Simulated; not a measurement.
Molecular dynamics of CuSi$_{16}$O$_{32}$, charge +1

Input:

```yaml
accuracy: low
crystal:
  lattice:
    - [-10.094, 0.0, 0.0]
    - [0.0, -8.742, 0.0]
    - [0.0, 0.0, 8.262]
  atoms:
    - { symbol: Si, position: [0.45873566, 0.3390631, 0.57348281] }
    - { symbol: Si, position: [0.54124913, 0.66746691, 0.06556921] }
    - { symbol: Si, position: [0.54133348, 0.33656817, 0.94585121] }
    - { symbol: Si, position: [0.46189312, 0.66638924, 0.4419241] }
    - { symbol: O, position: [0.49398129, 0.66756761, 0.25204627] }
    - { symbol: O, position: [0.48423691, 0.35451567, 0.764407] }
    - { symbol: O, position: [0.40662403, 0.50063423, 0.49987212] }
    - { symbol: O, position: [0.59432333, 0.49955135, 0.01352483] }
    - { symbol: O, position: [0.59596932, 0.29282673, 0.48162837] }
    - { symbol: O, position: [0.41507417, 0.71326574, 0.9520622] }
    - { symbol: O, position: [0.42125237, 0.27721097, 0.06198994] }
    - { symbol: O, position: [0.59661338, 0.70576437, 0.5441779] }
    - { symbol: Si, position: [0.21239112, 0.82938113, 0.57114886] }
    - { symbol: Si, position: [0.29486221, 0.16229759, 0.06728811] }
    - { symbol: Si, position: [0.29011948, 0.83058089, 0.94652358] }
    - { symbol: Si, position: [0.21462139, 0.16626506, 0.44191711] }
    - { symbol: O, position: [0.24750752, 0.1460849, 0.25403256] }
    - { symbol: O, position: [0.23449862, 0.83751942, 0.76250494] }
    - { symbol: O, position: [0.15392163, -0.00075879, 0.50942775] }
    - { symbol: O, position: [0.34382562, -0.00267871, 0.00102109] }
    - { symbol: O, position: [0.34738153, 0.79468273, 0.47357144] }
    - { symbol: O, position: [0.16865629, 0.21810426, 0.95956441] }
    - { symbol: O, position: [0.16668164, 0.78100651, 0.06322265] }
    - { symbol: O, position: [0.34410411, 0.20949702, 0.54699201] }
    - { symbol: Si, position: [0.96310081, 0.33267176, 0.56607157] }
    - { symbol: Si, position: [0.04033598, 0.66515619, 0.06237455] }
    - { symbol: Si, position: [0.04254244, 0.33225611, 0.94314127] }
    - { symbol: Si, position: [0.96209324, 0.65818674, 0.43810566] }
    - { symbol: O, position: [-0.01280979, 0.64780047, 0.24718393] }
    - { symbol: O, position: [-0.00707867, 0.32736457, 0.7560687] }
    - { symbol: O, position: [0.90573048, 0.49760719, 0.50913403] }
    - { symbol: O, position: [0.0916377, 0.50236927, -0.00744342] }
    - { symbol: O, position: [0.09532477, 0.29063008, 0.46220025] }
    - { symbol: O, position: [0.91727183, 0.72287777, 0.95062709] }
    - { symbol: O, position: [0.91710464, 0.2854402, 0.0569669] }
    - { symbol: O, position: [0.09623498, 0.70508675, 0.53477108] }
    - { symbol: Si, position: [0.70835089, 0.83564403, 0.56750076] }
    - { symbol: Si, position: [0.78956591, 0.17151263, 0.06139191] }
    - { symbol: Si, position: [0.79175299, 0.83916185, 0.94254144] }
    - { symbol: Si, position: [0.70475176, 0.16600662, 0.43541951] }
    - { symbol: O, position: [0.73223676, 0.16890219, 0.24455661] }
    - { symbol: O, position: [0.74701215, 0.85500827, 0.75465649] }
    - { symbol: O, position: [0.65645514, -0.0027614, 0.49340798] }
    - { symbol: O, position: [0.84280885, 0.00345858, 0.00933676] }
    - { symbol: O, position: [0.84954318, 0.79502858, 0.46936635] }
    - { symbol: O, position: [0.66895235, 0.22176811, 0.94167262] }
    - { symbol: O, position: [0.66526966, 0.78525175, 0.04923325] }
    - { symbol: O, position: [0.84974096, 0.19816782, 0.52864593] }
    - { symbol: Cu, position: [-0.04504868, 0.99702278, 0.501631] }
total_charge: 1
basis:
  ecutwfc: 420.0
kpoints:
  mp_grid: { grid: [1, 1, 2] }
hamiltonian:
  xc: pbe
  dispersion: d3bj
  pseudopotentials: { kind: paw, paw: { folder: soft_1 } }
scf:
  occupations: { method: fermi_dirac, width: 0.05 }
  lower_state_search: "off"
md:
  timestep: 1
  n_steps: 140
  ensemble: nvt_nose_hoover
  temperature: 1500.0
  initial_velocities: maxwell_boltzmann
  seed: 825625
  nose_hoover: { tau: 50.0, chain_length: 3 }
```

Command:

```bash
$ dft run input.yaml --threads 2 --pin off --max-ram 5120MiB --backend cpu --events-out ev --progress --plain --runs-dir out
```

It starts from a partly relaxed structure (largest force component 0.08 eV/Å).

Output, in part (step lines):

```
md step     0: t =     0.00 fs  T =  1500.0 K  F+E_penalty+E_count = -35018.54286340 eV  E_kin = 9.306720 eV  conserved = -35009.23614348 eV  (12 SCF iters)
md step     1: t =     1.00 fs  T =  1477.4 K  F+E_penalty+E_count = -35018.40080590 eV  E_kin = 9.166242 eV  conserved = -35009.23457766 eV  (9 SCF iters)
md step     2: t =     2.00 fs  T =  1411.9 K  F+E_penalty+E_count = -35017.99107156 eV  E_kin = 8.760385 eV  conserved = -35009.23084594 eV  (9 SCF iters)
md step     3: t =     3.00 fs  T =  1313.1 K  F+E_penalty+E_count = -35017.37201229 eV  E_kin = 8.147232 eV  conserved = -35009.22548946 eV  (9 SCF iters)
md step     4: t =     4.00 fs  T =  1194.4 K  F+E_penalty+E_count = -35016.62800104 eV  E_kin = 7.410719 eV  conserved = -35009.21927699 eV  (9 SCF iters)
md step     5: t =     5.00 fs  T =  1071.5 K  F+E_penalty+E_count = -35015.85692474 eV  E_kin = 6.648050 eV  conserved = -35009.21317332 eV  (5 SCF iters)
md step     6: t =     6.00 fs  T =   959.7 K  F+E_penalty+E_count = -35015.15481928 eV  E_kin = 5.954415 eV  conserved = -35009.20820372 eV  (4 SCF iters)
md step     7: t =     7.00 fs  T =   871.5 K  F+E_penalty+E_count = -35014.59978394 eV  E_kin = 5.407148 eV  conserved = -35009.20522846 eV  (3 SCF iters)
[... lines left out ...]
```

The steps, from the saved trajectory:

| time (fs) | T (K) | potential energy less start (eV) | conserved less start (meV/atom) |
| --- | --- | --- | --- |
| 0.0 | 1500 | 0.000 | 0.00 |
| 4.0 | 1194 | 1.915 | 0.34 |
| 8.0 | 814 | 4.304 | 0.64 |
| 12.0 | 848 | 4.125 | 0.36 |
| 16.0 | 885 | 3.969 | 0.26 |
| 20.0 | 711 | 5.155 | 0.45 |
| 24.0 | 629 | 5.774 | 0.51 |
| 28.0 | 754 | 5.135 | 0.36 |
| 32.0 | 830 | 4.853 | 0.32 |
| 36.0 | 769 | 5.444 | 0.51 |
| 40.0 | 860 | 5.073 | 0.52 |
| 44.0 | 1098 | 3.812 | 0.26 |
| 48.0 | 1073 | 4.196 | 0.35 |
| 52.0 | 871 | 5.626 | 0.51 |
| 56.0 | 757 | 6.469 | 0.49 |
| 60.0 | 736 | 6.725 | 0.52 |
| 64.0 | 810 | 6.397 | 0.46 |
| 68.0 | 864 | 6.207 | 0.39 |
| 72.0 | 780 | 6.890 | 0.50 |
| 76.0 | 725 | 7.381 | 0.57 |
| 80.0 | 833 | 6.877 | 0.54 |
| 84.0 | 1035 | 5.827 | 0.43 |
| 88.0 | 1129 | 5.483 | 0.43 |
| 92.0 | 1090 | 5.970 | 0.54 |
| 96.0 | 1071 | 6.320 | 0.53 |
| 100.0 | 1062 | 6.599 | 0.52 |
| 104.0 | 1042 | 6.951 | 0.59 |
| 108.0 | 1107 | 6.773 | 0.59 |
| 112.0 | 1237 | 6.210 | 0.49 |
| 116.0 | 1253 | 6.373 | 0.49 |
| 120.0 | 1155 | 7.228 | 0.65 |
| 124.0 | 1177 | 7.318 | 0.55 |
| 128.0 | 1217 | 7.310 | 0.63 |
| 132.0 | 1326 | 6.881 | 0.63 |
| 136.0 | 1490 | 6.125 | 0.52 |
| 140.0 | 1498 | 6.348 | 0.54 |

The run went to its last step. The conserved energy stayed within 0.67 meV per atom of its start (net change 0.54 meV per atom), so the integration is sound. The mean temperature of the second half is 26 % below the set value. A run of 0.14 ps of so small a system gives no equilibrium averages. Limits of this set-up: coarse k mesh, low accuracy level, charged cell in a uniform background, uncorrected.

Mean squared displacements from the first frame to the last, about the centre of mass: Si 0.17 Å², O 0.37 Å², Cu 0.35 Å².

Last frame:

```xyz
49
Lattice="-10.0940 0.0000 0.0000 0.0000 -8.7420 0.0000 0.0000 0.0000 8.2620" Properties=species:S:1:pos:R:3
Si -4.715 -2.678 4.773
Si -5.665 -6.041 0.510
Si -4.994 -3.163 7.791
Si -5.074 -5.588 3.694
O -5.246 -5.545 1.971
O -4.391 -3.052 6.345
O -4.634 -3.935 3.826
O -5.586 -4.700 -0.412
O -6.280 -2.147 4.687
O -4.334 -6.866 8.329
O -3.697 -2.667 0.591
O -6.280 -5.956 4.600
Si -2.667 -7.001 4.689
Si -2.552 -1.522 0.648
Si -3.059 -7.418 7.790
Si -2.085 -1.113 3.654
O -2.210 -0.956 2.147
O -3.081 -7.131 6.218
O -1.740 0.344 4.292
O -2.845 -0.422 -0.448
O -3.916 -6.790 3.805
O -1.175 -2.216 8.271
O -1.827 -6.826 0.379
O -3.675 -1.433 4.377
Si -9.773 -2.811 4.710
Si -0.327 -6.116 0.603
Si 0.160 -3.053 7.960
Si -10.031 -5.749 3.787
O 0.054 -6.316 2.211
O 0.304 -2.908 6.330
O -9.560 -4.208 3.879
O -0.132 -4.678 -0.049
O -1.170 -2.147 4.330
O -9.485 -7.098 7.919
O -8.750 -2.679 0.716
O -1.327 -5.963 4.736
Si -7.339 -7.173 4.742
Si -7.348 -1.644 0.544
Si -8.066 -7.697 7.606
Si -7.181 -1.355 3.673
O -6.841 -1.660 2.107
O -7.167 -7.638 6.260
O -7.048 0.361 3.724
O -8.168 -0.388 0.065
O -8.899 -6.777 4.456
O -6.144 -2.029 7.882
O -7.224 -6.601 0.323
O -8.707 -1.734 4.115
Cu 0.225 -8.531 3.635
```

The run took 18 min on 2 threads of Arm Neoverse V1, with other jobs on the host, peak memory 1.6 GiB.
